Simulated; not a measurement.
# SiAsH₂+ (triplet): correlated methods under varied settings

Aim: run SiAsH₂+ (triplet) at one geometry under a spread of methods and options, and see what each costs and gives.

Method: the settings change from run to run; program: unnamed code, Gaussian basis.

19 further runs of the same task are left out: 6 that didn't finish, 13 set aside as unsound or not needed. Runs told in other sessions of the task aren't counted.

## (1) The geometry

The geometry is a PBE0/def2-TZVP stationary point (not a proven minimum) of the parent state, kept for this charge and spin. No spin-orbit coupling is included. The filled d shell of As may be among the frozen orbitals whatever the setting's name suggests.

4 atoms, charge 1, spin multiplicity 3.

Atoms are counted from 1 here; the program's logs count them from 0.

Bond lengths: Si1–As2 2.172 Å, Si1–H3 1.503 Å, As2–H4 1.524 Å. Angles: As2–Si1–H3 117.3°, Si1–As2–H4 93.5°.

## (2) HF (UHF)/STO-3G

in.yaml reads:

```yaml
crystal:
  periodic: [false, false, false]
  atoms:
    - {symbol: Si, position_ang: [0.000000, -0.130861, 1.559201]}
    - {symbol: As, position_ang: [0.000000, 0.053275, -0.605120]}
    - {symbol: H, position_ang: [0.000000, 1.141309, 2.359007]}
    - {symbol: H, position_ang: [0.000000, -1.454938, -0.825589]}
basis:
  gaussian: {orbitals: STO-3G}
total_charge: 1
magnetization: {spin_polarized: true, initial_magnetization: 2}
hamiltonian: {xc: hf}
output: {orbitals: {seedname: orbitals}}
```

The run is started by

```console
$ dft run in.yaml --threads 1 --pin off --events-out ev --progress --plain --max-ram 2393MiB
```

The program printed:

```text
Functional definition: HF
  name "HF"
  cite "Fock, Z. Phys. 61, 126 (1930) doi:10.1007/BF01340294"
  parent pbe
  exchange = exact_x
  correlation = 0
295 factors; integrals over basis functions are off by at most 2.3e-5 eV
mean field evaluation 1: about -67913.2894 eV, gradient 7.8e0 eV
mean field evaluation 2: about -67913.2961 eV, gradient 7.8e0 eV
mean field evaluation 4: about -67914.0570 eV, gradient 1.1e0 eV
mean field evaluation 8: about -67914.0966 eV, gradient 5.3e-3 eV
mean field evaluation 16: about -67914.0724 eV, gradient 4.3e-1 eV
mean field evaluation 32: about -67901.1805 eV, gradient 1.0e1 eV
mean field -67914.09664692 eV, -2495.7970179461 hartree, gradient 1.3e-5 eV, S^2 2.015890; 0 other end points of the search recorded, 0 dependent functions left out
reference -67914.09664692 eV, -2495.7970179461 hartree; 25, 23 occupied and 4, 6 virtual orbitals, 295 factors
Total energy: -67914.09664692 eV, -2495.7970179461 hartree
```

Wall time 0.33 s (1 thread of Arm Neoverse V1, shared host).

From the report: ⟨S²⟩ of the determinant 2.016 (pure triplet: 2.00).

## (3) MP2 on UHF/cc-pVDZ

Edit in.yaml of step 2 so:

```diff
@@ -8,6 +8,5 @@
 basis:
-  gaussian: {orbitals: STO-3G}
+  gaussian: {orbitals: cc-pVDZ}
 total_charge: 1
 magnetization: {spin_polarized: true, initial_magnetization: 2}
-hamiltonian: {xc: hf}
-output: {orbitals: {seedname: orbitals}}
+correlation: {method: mp2, electrons: outside_noble_gas}
```

Same command.

The program printed:

```text
Functional definition: HF
  name "HF"
  cite "Fock, Z. Phys. 61, 126 (1930) doi:10.1007/BF01340294"
  parent pbe
  exchange = exact_x
  correlation = 0
600 factors; integrals over basis functions are off by at most 1.4e-3 eV
mean field evaluation 1: about -68678.7752 eV, gradient 7.6e0 eV
mean field evaluation 2: about -68678.7934 eV, gradient 7.6e0 eV
mean field evaluation 4: about -68679.5201 eV, gradient 1.3e0 eV
mean field evaluation 8: about -68679.5608 eV, gradient 6.5e-3 eV
mean field evaluation 16: about -68679.3823 eV, gradient 1.5e0 eV
mean field -68679.56080265 eV, -2523.9273068192 hartree, gradient 6.3e-6 eV, S^2 2.016346; 2 other end points of the search recorded, 0 dependent functions left out
19 core orbitals not correlated: weight in the atoms' cores, before any rotation towards them, 1.000 or more for the frozen orbitals, at most 0.000 for the correlated occupied ones
reference -68679.56080265 eV, -2523.9273068192 hartree; 6, 4 occupied and 30, 32 virtual orbitals, 600 factors
second order -4.04584781 eV of doubles, -0.00000000 eV of singles
Total energy: -68683.60665047 eV, -2524.0759889839 hartree
```

Wall time 1.4 s (1 thread of Arm Neoverse V1, shared host).

From the report: ⟨S²⟩ of the determinant 2.016 (pure triplet: 2.00).

## (4) BCCD(T) on UHF/6-31G*

Edit in.yaml of step 3 so:

```diff
@@ -8,5 +8,5 @@
 basis:
-  gaussian: {orbitals: cc-pVDZ}
+  gaussian: {orbitals: "6-31G*"}
 total_charge: 1
 magnetization: {spin_polarized: true, initial_magnetization: 2}
-correlation: {method: mp2, electrons: outside_noble_gas}
+correlation: {method: bccd_t, electrons: valence, diis_vectors: 2}
```

The command is unchanged.

The program printed (excerpt; [...] marks lines left out):

```text
Functional definition: HF
  name "HF"
  cite "Fock, Z. Phys. 61, 126 (1930) doi:10.1007/BF01340294"
  parent pbe
[...]
560 factors; integrals over basis functions are off by at most 9.6e-4 eV
[...]
mean field -68671.87584239 eV, -2523.6448897387 hartree, gradient 1.6e-6 eV, S^2 2.015476; 4 other end points of the search recorded, 0 dependent functions left out
determinant -68671.87584239 eV, -2523.6448897387 hartree, with singles and doubles -68680.46642705 eV, -2523.9605879017 hartree
determinant -68669.84675998 eV, -2523.5703223352 hartree, with singles and doubles -68678.61591257 eV, -2523.8925827491 hartree
determinant -68669.75611344 eV, -2523.5669911364 hartree, with singles and doubles -68678.38922088 eV, -2523.8842519832 hartree
14 core orbitals not correlated: weight in the atoms' cores, before any rotation towards them, 1.000 or more for the frozen orbitals, at most 0.000 for the correlated occupied ones
reference -68671.87584239 eV, -2523.6448897387 hartree; 11, 9 occupied and 33, 35 virtual orbitals, 560 factors
second order -8.06155053 eV of doubles, -0.00000000 eV of singles
cycle   1  -8.57296140 eV  change    1.8e-2 eV  update   1.2e-2
[...]
cycle  10  -8.56866087 eV  change    8.3e-7 eV  update   2.0e-5
perturbative correction -0.24372962 eV, -0.0089568985 hartree
Total energy: -68680.68823289 eV, -2523.9687391161 hartree
```

Wall time 8 s (1 thread of Arm Neoverse V1, shared host).

From the report: ⟨S²⟩ of the determinant 2.015 (pure triplet: 2.00); correlation -8.8124 eV; largest double amplitude 0.08.

## (5) MP2 on UHF/cc-pVDZ

Edit in.yaml of step 4 so:

```diff
@@ -8,5 +8,6 @@
 basis:
-  gaussian: {orbitals: "6-31G*"}
+  gaussian: {orbitals: cc-pVDZ}
 total_charge: 1
 magnetization: {spin_polarized: true, initial_magnetization: 2}
-correlation: {method: bccd_t, electrons: valence, diis_vectors: 2}
+correlation: {method: mp2, electrons: outside_noble_gas}
+accuracy: high
```

The command is unchanged.

The program printed:

```text
Functional definition: HF
  name "HF"
  cite "Fock, Z. Phys. 61, 126 (1930) doi:10.1007/BF01340294"
  parent pbe
  exchange = exact_x
  correlation = 0
1146 factors; integrals over basis functions are off by at most 4.5e-9 eV
mean field evaluation 1: about -68678.7801 eV, gradient 7.6e0 eV
mean field evaluation 2: about -68678.7925 eV, gradient 7.6e0 eV
mean field evaluation 4: about -68679.5208 eV, gradient 1.3e0 eV
mean field evaluation 8: about -68679.5609 eV, gradient 6.3e-3 eV
mean field evaluation 16: about -68678.5319 eV, gradient 4.1e0 eV
mean field -68679.56088635 eV, -2523.9273098950 hartree, gradient 2.2e-8 eV, S^2 2.016345; 2 other end points of the search recorded, 0 dependent functions left out
19 core orbitals not correlated: weight in the atoms' cores, before any rotation towards them, 1.000 or more for the frozen orbitals, at most 0.000 for the correlated occupied ones
reference -68679.56088635 eV, -2523.9273098950 hartree; 6, 4 occupied and 30, 32 virtual orbitals, 1146 factors
second order -4.04587185 eV of doubles, -0.00000000 eV of singles
Total energy: -68683.60675820 eV, -2524.0759929430 hartree
```

Run time: 2.4 s. Hardware: 1 thread of Arm Neoverse V1, shared host.

From the report: ⟨S²⟩ of the determinant 2.016 (pure triplet: 2.00).

## (6) CCSDT on ROHF/cc-pVDZ

Edit in.yaml of step 5 so:

```diff
@@ -10,4 +10,4 @@
 total_charge: 1
-magnetization: {spin_polarized: true, initial_magnetization: 2}
-correlation: {method: mp2, electrons: outside_noble_gas}
-accuracy: high
+magnetization: {spin_polarized: false, initial_magnetization: 2}
+correlation: {method: ccsdt, electrons: outside_noble_gas}
+output: {forces: true}
```

The command is unchanged.

The program printed (excerpt; [...] marks lines left out):

```text
Functional definition: HF
  name "HF"
  cite "Fock, Z. Phys. 61, 126 (1930) doi:10.1007/BF01340294"
  parent pbe
[...]
1086 factors; integrals over basis functions are off by at most 2.1e-7 eV
[...]
mean field -68679.45003583 eV, -2523.9232362134 hartree, gradient 2.9e-6 eV, S^2 2.000000; 2 other end points of the search recorded, 0 dependent functions left out
determinant -68679.45003583 eV, -2523.9232362134 hartree, with singles and doubles -68684.57661993 eV, -2524.1116347041 hartree
determinant -68677.44377367 eV, -2523.8495074390 hartree, with singles and doubles -68682.74815548 eV, -2524.0444398752 hartree
determinant -68677.05050193 eV, -2523.8350549691 hartree, with singles and doubles -68682.50615025 eV, -2524.0355463468 hartree
19 core orbitals not correlated: weight in the atoms' cores, before any rotation towards them, 1.000 or more for the frozen orbitals, at most 0.000 for the correlated occupied ones
reference -68679.45003583 eV, -2523.9232362134 hartree; 6, 4 occupied and 30, 32 virtual orbitals, 1086 factors
second order -4.10540064 eV of doubles, -0.06141240 eV of singles
cycle   1  -4.81622965 eV  change   -6.5e-1 eV  update   8.7e-2
[...]
cycle  17  -5.34627238 eV  change   -3.7e-7 eV  update   8.2e-7
[...]
Total energy: -68684.79630821 eV, -2524.1197080996 hartree
Atom 0 at     0.000000    -0.130861     1.559201 Å, force    -0.000000    -0.245592     3.152467 eV/Å
Atom 1 at     0.000000     0.053275    -0.605120 Å, force     0.000000     0.360680    -3.015569 eV/Å
Atom 2 at     0.000000     1.141309     2.359007 Å, force     0.000000    -0.008825    -0.061729 eV/Å
Atom 3 at     0.000000    -1.454938    -0.825589 Å, force     0.000000    -0.106262    -0.075170 eV/Å
Dipole moment:     0.000000    -0.114936     0.553935 e Å
```

Run time: 91 s. Hardware: 1 thread of Arm Neoverse V1, shared host; peak memory 0.88 GiB.

From the report: correlation -5.3463 eV; T1 0.034; largest double amplitude 0.10.

## (7) All runs side by side

Where basis and cores are those of an earlier UCCSDT(Q)/cc-pVDZ run (-68684.8098 eV), and the records show the same count of frozen orbitals and kind of state, the miss against it is given; a blank cell means that this couldn't be shown.

```
                level         correlated  functions  energy (eV)  from UCCSDT(Q) (meV)    time
      HF (UHF)/STO-3G                            29  -67914.0966                        0.33 s
   MP2 on UHF/cc-pVDZ  outside noble gas         55  -68683.6067                1203.2   1.4 s
BCCD(T) on UHF/6-31G*            valence         58  -68680.6882                           8 s
   MP2 on UHF/cc-pVDZ  outside noble gas         55  -68683.6068                1203.1   2.4 s
CCSDT on ROHF/cc-pVDZ  outside noble gas         55  -68684.7963                  13.5    91 s
```

## (8) Summary of results

| quantity | value |
| --- | --- |
| runs | 5 |
| quickest | HF (UHF)/STO-3G, 0.33 s |
| slowest | CCSDT on ROHF/cc-pVDZ, 91 s |

In words: Total energies in different bases, with other cores or another treatment of relativity can't be set against each other. «valence» and «outside noble gas» are the program's key words; the logs give how many orbitals each freezes, and for Ga to Kr the 3d shell needn't follow the word's plain sense. CCSDT on ROHF/cc-pVDZ took 276 times as long as HF (UHF)/STO-3G; the jobs differ in more than the method. Among the correlated runs with a miss given, it spans +14 to +1203 meV.
